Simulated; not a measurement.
# The series with 4 electrons, Au⁷⁵⁺ to Bk⁹³⁺

The task here is to estimate one member of a computed series from the others.

Program: a radial shooting solver on a logarithmic mesh, Libxc functionals. Level of theory: scalar-relativistic Kohn-Sham, SCAN, spin-unpolarised, spherical densities, finite nucleus. These are calculated values, not measurements, unless marked.

1 further run of the same task is left out (it didn't finish).

## Starting point

| Item | Value |
| --- | --- |
| electrons | 4 |
| ions | Au⁷⁵⁺, Tl⁷⁷⁺, Bi⁷⁹⁺, At⁸¹⁺, Fr⁸³⁺, Ac⁸⁵⁺, Pa⁸⁷⁺, Np⁸⁹⁺, Bk⁹³⁺ |
| configuration | [He] 2s2 |

The outer shells:

[He] 2s2
```
[He] core
2s [↑↓]
```

The first run:

The run's settings:

```text
Z 79
configuration [He] 2s2 2p0 3s0
relativity scalar-relativistic
functional scan,scan
spin unpolarised
nucleus finite rms 5.4371 fm
c 137.035999084
```

Steps of the session up to this table: Au⁷⁵⁺; Tl⁷⁷⁺; Bi⁷⁹⁺; At⁸¹⁺; Fr⁸³⁺; Ac⁸⁵⁺; Pa⁸⁷⁺; Np⁸⁹⁺; Bk⁹³⁺.

One table of the session follows, with a row left open; its other results are not shown here.

```
  ion  E (hartree)  ε(1s) (eV)  ε(2p, empty) (eV)  ε(3s, empty) (eV)
Au⁷⁵⁺   -8480.5468      -90377             -20667            -9442.2
Tl⁷⁷⁺   -8972.3078      -95624             -21818           -10005.0
Bi⁷⁹⁺   -9483.2631     -101074             -23005           -10589.7
At⁸¹⁺  -10014.2568     -106734             -24228           -11197.2
Fr⁸³⁺  -10565.7338     -112608             -25487           -11828.2
Ac⁸⁵⁺  -11139.4152     -118716             -26784           -12484.0
Pa⁸⁷⁺  -11735.7142     -125059             -28118           -13165.4
Np⁸⁹⁺            ?           ?                  ?                  ?
Bk⁹³⁺  -13672.5852     -145630             -32349           -15375.7
```

Estimate the missing values for Np⁸⁹⁺.

As computed: E (hartree): -12355.8136; ε(1s) (eV): -131651; ε(2p, empty) (eV): -29489; ε(3s, empty) (eV): -13873.6. In the column «E (hartree)» it lies between Bk⁹³⁺ (-13672.5852) and Pa⁸⁷⁺ (-11735.7142).

Between Au⁷⁵⁺ and Bk⁹³⁺, 2s binds 1.65 times more strongly and its mean radius falls by a factor 1.34. The order of these tabulated levels, which need not hold every outer shell, does not change along the series. The configuration is held, so it need not be the ground state of every ion.

Run times: 9 timed runs behind this took 0.04 s of wall time each, on one thread (processor not recorded).
